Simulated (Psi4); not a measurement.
# SF6 (sulfur hexafluoride): M06-2X/6-31G(d) (spherical functions)

What is the vertical ionisation energy of SF6 (sulfur hexafluoride) at M06-2X/6-31G* (spherical functions)? 

Program for the calculation: Psi4 1.11.

**What is known from experiment.**

The fluorine K-edge absorption of SF₆ gas was measured by photoion yield, with the photon energy calibrated against the Kγ line of helium-like oxygen. The first resonance, a₁g, lies at 688.448 ± 0.06 eV [1]. Earlier measurements tabulated with it fall within about 0.6 eV on either side [1]. Further peaks follow at 692.082, 694.217 and 696.296 eV, each ± 0.06 eV [1], and a t₂g resonance at 699.446 eV [3]. The middle three are blends, so each maximum is better compared with a simulated band than with a single transition. The accompanying TDDFT spectrum was shifted to match the first resonance [3], and therefore does not test its absolute energy.

For F 1s ionisation, an earlier XPS value of 694.6 eV is quoted beside an edge energy about 2.4 eV higher from the calibrated work [1]. The XPS value is the closer to the usual figure of about 695 eV. If it holds, the 696.296 eV peak lies above the threshold.

Hard X-ray photoelectron spectra of the gas show states with two 1s holes and one electron promoted to an empty valence orbital. Relative to the neutral ground state, the fluorine peaks lie near 1478.5 and 1485.0 eV, and the sulphur peak near 5168.5 eV with a shoulder near 5171.0 eV, all ± 0.7 eV [4]. Relativity raises the sulphur energies appreciably, so a calculation must include it.

Potassium-ion energy loss in K + SF₆ collisions gives vertical electron affinities of −2.77 ± 0.14 and −6.33 ± 0.10 eV from fitted peaks [2]. The second is related to a dissociative attachment resonance near 5.4 eV that yields F⁻, a mismatch of 0.9 eV being considered acceptable [2].

A weak feature at lower energy loss gives 0.95 ± 0.11 eV, attributed to intact SF₆⁻ and found to agree with earlier adiabatic affinities [2]. Its reading as a vertical affinity is doubtful, because the S–F bonds lengthen markedly on attachment. An earlier adiabatic value of 0.32 ± 0.15 eV at 0 K, also quoted there [2], is far below the usual value of about 1.0 eV.

Sources

[1] "A new benchmark of soft X-ray transition energies of Ne, CO2, and SF6: paving a pathway towards ppm accuracy" (2022, doi:10.1140/epjd/s10053-022-00355-0)
[2] "SF6 Negative Ion Formation in Charge Transfer Experiments" (2024, doi:10.3390/molecules29174118)
[3] "A new benchmark of soft X-ray transition energies of Ne, CO$_2$, and SF$_6$: paving a pathway towards ppm accuracy" (2022, arXiv:2203.03725)
[4] "Cationic double K-hole pre-edge states of CS2 and SF6" (2017, doi:10.1038/s41598-017-13607-6)

This is context; the session makes no direct comparison.

### Step 1. The system as given

SF6 has 7 atoms, charge 0, and is taken as a singlet. As SMILES, `FS(F)(F)(F)(F)F`. The shape is that of a PBE0-D4/def2-TZVP optimisation.

Bond lengths: F1–S2 1.565 Å, S2–F3 1.565 Å, S2–F4 1.565 Å, S2–F5 1.565 Å, S2–F6 1.565 Å, S2–F7 1.565 Å. Some angles: F1–S2–F3 90.0°, F1–S2–F4 90.0°, F1–S2–F5 180.0°, F1–S2–F6 90.0°, F1–S2–F7 90.0°, F3–S2–F4 180.0°, F3–S2–F5 90.0°, F3–S2–F6 90.0°, F3–S2–F7 90.0°, F4–S2–F5 90.0°.

### Step 2. A single-point energy at M06-2X/6-31G(d) (spherical functions)

Contents of input.inp:

```
memory 2200 MB

molecule {
  F     -0.566040    -1.308390     0.646140
  S      0.000000     0.000000     0.000000
  F      1.164640     0.012530     1.045590
  F     -1.164600    -0.012550    -1.045640
  F      0.565990     1.308430    -0.646120
  F     -0.879260     0.858880     0.969040
  F      0.879260    -0.858900    -0.969010
  units angstrom
  symmetry c1
  no_reorient
  no_com
}

set reference rks
set puream true
set e_convergence 1e-09
set d_convergence 1e-08
set scf_type pk
set dft_radial_points 99
set dft_spherical_points 590

E, wfn = energy("m06-2x/6-31G*", return_wfn=True)
oeprop(wfn, "QUADRUPOLE", "WIBERG_LOWDIN_INDICES", "DIPOLE")
print_variables()
```

Launch:

```sh
$ psi4 -i input.inp -o input.out -n 1
```

input.out:

```text
[...]
  Running in c1 symmetry.
[...]
  Nuclear repulsion =  565.564093798421709
[...]
  Multiplicity = 1
[...]
  Nalpha       = 35
  Nbeta        = 35
[...]
    Number of basis functions: 102
[...]
   @RKS iter   1:  -996.63510429895712    6.46161e-01   7.93670e-03 ADIIS/DIIS
[...]
   @RKS iter  10:  -996.87875483972039   -3.18323e-12   7.53522e-10 DIIS
[...]
    Orbital Energies [Eh]
    ---------------------
    Doubly Occupied:
       1A    -90.380433     2A    -25.318864     3A    -25.318850
       4A    -25.318849     5A    -25.318822     6A    -25.318819
       7A    -25.318793     8A     -8.668949     9A     -6.591894
      10A     -6.591893    11A     -6.591892    12A     -1.560809
      13A     -1.431537    14A     -1.431527    15A     -1.431515
      16A     -1.377136    17A     -1.377124    18A     -0.924716
      19A     -0.769098    20A     -0.769094    21A     -0.769081
      22A     -0.666311    23A     -0.666304    24A     -0.666294
      25A     -0.604664    26A     -0.604655    27A     -0.568310
      28A     -0.568299    29A     -0.568291    30A     -0.565503
      31A     -0.565493    32A     -0.565489    33A     -0.524801
      34A     -0.524796    35A     -0.524792
[...]
  @RKS Final Energy:  -996.87875483972039
   => Energetics <=
    Nuclear Repulsion Energy =            565.5640937984217089
    One-Electron Energy =               -2508.4814922888772344
    Two-Electron Energy =                 988.3370578431613467
    DFT Exchange-Correlation Energy =     -42.2984141924261863
    Empirical Dispersion Energy =           0.0000000000000000
    VV10 Nonlocal Energy =                  0.0000000000000000
    Total Energy =                       -996.8787548397203864
[...]
 Multipole Moments:
 ------------------------------------------------------------------------------------
     Multipole            Electronic (a.u.)      Nuclear  (a.u.)        Total (a.u.)
 ------------------------------------------------------------------------------------
 L = 1.  Multiply by 2.5417464519 to convert [e a0] to [Debye]
 Dipole X            :          0.0001815           -0.0001701            0.0000114
 Dipole Y            :         -0.0000088            0.0000000           -0.0000088
 Dipole Z            :          0.0000007            0.0000000            0.0000007
 Magnitude           :                                                    0.0000144
 L = 2.  Multiply by 1.3450342976 to convert [e a0^2] to [Debye ang]
 Quadrupole XX       :       -188.6689685          157.4718021          -31.1971664
 Quadrupole XY       :          0.0002335           -0.0002315            0.0000020
[...]
```

It took 25 s on 1 thread of AMD EPYC 9R45 (Zen 5), shared host; peak memory 1 GiB.

### Step 3. The doublet cation at the same level

Contents of f6s.xyz:

```xyz
7
F6S
F     -0.566040    -1.308390     0.646140
S      0.000000     0.000000     0.000000
F      1.164640     0.012530     1.045590
F     -1.164600    -0.012550    -1.045640
F      0.565990     1.308430    -0.646120
F     -0.879260     0.858880     0.969040
F      0.879260    -0.858900    -0.969010
```

Contents of f6s.py:

```python
import psi4

psi4.set_memory(2200000000)
psi4.set_num_threads(1)
psi4.set_output_file('run.log', False)

with open('f6s.xyz') as f:
    atoms = ''.join(f.readlines()[2:])
mol = psi4.geometry('1 2\n' + atoms + 'symmetry c1\nno_reorient\nno_com')

psi4.set_options({
    'basis': '6-31G*',
    'reference': 'uks',
    'puream': True,
    'e_convergence': 1e-09,
    'd_convergence': 1e-08,
    'scf_type': 'pk',
    'dft_radial_points': 99,
    'dft_spherical_points': 590,
    'maxiter': 100,
})

energy_value, wavefunction = psi4.energy('M06-2X', molecule=mol, return_wfn=True)
psi4.oeprop(wavefunction, 'LOWDIN_CHARGES', 'QUADRUPOLE', 'MAYER_INDICES')
print(f'total energy {energy_value:.8f} hartree = {energy_value * 27.211386:.5f} eV')
for k, v in sorted(psi4.core.scalar_variables().items()):
    print(f'{k:45s} {v:18.10f}')
```

Launch:

```sh
$ python f6s.py
```

run.log:

```text
[...]
  Running in c1 symmetry.
[...]
  Nuclear repulsion =  565.564093798421709
[...]
  Multiplicity = 2
[...]
  Nalpha       = 35
  Nbeta        = 34
[...]
    Number of basis functions: 102
[...]
   @UKS iter   1:  -996.05646473299998    1.22480e+00   7.54883e-03 DIIS/ADIIS
[...]
   @UKS iter  37:  -996.29967042354815   -3.52429e-12   7.71179e-09 DIIS
[...]
   @S^2 Observed:                7.561019078E-01
[...]
    Orbital Energies [Eh]
    ---------------------
    Alpha Occupied:
       1A    -90.663128     2A    -25.659044     3A    -25.659021
       4A    -25.616156     5A    -25.616125     6A    -25.616011
       7A    -25.615986     8A     -8.953114     9A     -6.876728
      10A     -6.875377    11A     -6.875371    12A     -1.857814
      13A     -1.752758    14A     -1.717513    15A     -1.717313
      16A     -1.687072    17A     -1.663060    18A     -1.210638
      19A     -1.071058    20A     -1.051290    21A     -1.048196
      22A     -0.977919    23A     -0.964766    24A     -0.942700
      25A     -0.904325    26A     -0.895322    27A     -0.879975
      28A     -0.875214    29A     -0.859329    30A     -0.858581
      31A     -0.843952    32A     -0.843689    33A     -0.838000
      34A     -0.828075    35A     -0.804608
[...]
  @UKS Final Energy:  -996.29967042354815
   => Energetics <=
    Nuclear Repulsion Energy =            565.5640937984217089
    One-Electron Energy =               -2488.2260723542767664
    Two-Electron Energy =                 968.3955963191720002
    DFT Exchange-Correlation Energy =     -42.0332881868650716
    Empirical Dispersion Energy =           0.0000000000000000
    VV10 Nonlocal Energy =                  0.0000000000000000
    Total Energy =                       -996.2996704235481502
  UHF NO Occupations:
  HONO-2 :   33  A 1.9993320
  HONO-1 :   34  A 1.9986587
[...]
 Multipole Moments:
 ------------------------------------------------------------------------------------
     Multipole            Electronic (a.u.)      Nuclear  (a.u.)        Total (a.u.)
 ------------------------------------------------------------------------------------
 L = 1.  Multiply by 2.5417464519 to convert [e a0] to [Debye]
 Dipole X            :          0.0000882           -0.0001701           -0.0000819
 Dipole Y            :          0.0000497            0.0000000            0.0000497
 Dipole Z            :          0.0000277            0.0000000            0.0000277
 Magnitude           :                                                    0.0000997
 L = 2.  Multiply by 1.3450342976 to convert [e a0^2] to [Debye ang]
 Quadrupole XX       :       -184.5976583          157.4718021          -27.1258562
 Quadrupole XY       :          0.4721619           -0.0002315            0.4719305
[...]
```

Standard output:

```text
total energy -996.29967042 hartree = -27110.69490 eV
CURRENT ENERGY                                   -996.2996704235
CURRENT REFERENCE ENERGY                         -996.2996704235
DD SOLVATION ENERGY                                 0.0000000000
DFT FUNCTIONAL TOTAL ENERGY                      -996.2996704235
DFT TOTAL ENERGY                                 -996.2996704235
DFT VV10 ENERGY                                     0.0000000000
DFT XC ENERGY                                     -42.0332881869
GRID ELECTRONS ALPHA                               34.9999993557
GRID ELECTRONS BETA                                33.9999993492
GRID ELECTRONS TOTAL                               68.9999987049
NUCLEAR REPULSION ENERGY                          565.5640937984
ONE-ELECTRON ENERGY                             -2488.2260723543
PCM POLARIZATION ENERGY                             0.0000000000
PE ENERGY                                           0.0000000000
SCF ITERATION ENERGY                             -996.2996704235
SCF ITERATIONS                                     37.0000000000
SCF TOTAL ENERGY                                 -996.2996704235
TWO-ELECTRON ENERGY                               968.3955963192
XC GRID RADIAL POINTS                              99.0000000000
XC GRID SPHERICAL POINTS                          590.0000000000
XC GRID TOTAL POINTS                           388861.0000000000
```

Run time: 2.2 min. Hardware: 1 thread of AMD EPYC 9R45 (Zen 5), shared host; peak memory 1 GiB.

### Step 4. Results

Level: M06-2X/6-31G* (spherical functions).

| quantity | value |
| --- | --- |
| singlet SF6: total energy | -996.87875 Eh |
| singlet SF6: dipole moment | 0.00 D |
| singlet SF6: HOMO energy | -14.28 eV |
| singlet SF6: LUMO energy | 0.57 eV |
| singlet SF6: HOMO–LUMO gap | 14.85 eV |
| doublet cation: total energy | -996.29967 Eh |
| doublet cation: HOMO energy (highest over α and β) | -21.50 eV |
| doublet cation: LUMO energy (lowest over α and β) | -17.27 eV |
| doublet cation: ⟨S²⟩ | 0.756 |
| vertical ionisation energy (to the doublet cation) | 15.758 eV |

Removing an electron at fixed nuclei costs 15.76 eV (363 kcal/mol). The negative HOMO energy of the first species, 14.28 eV, lies 1.48 eV below that difference.
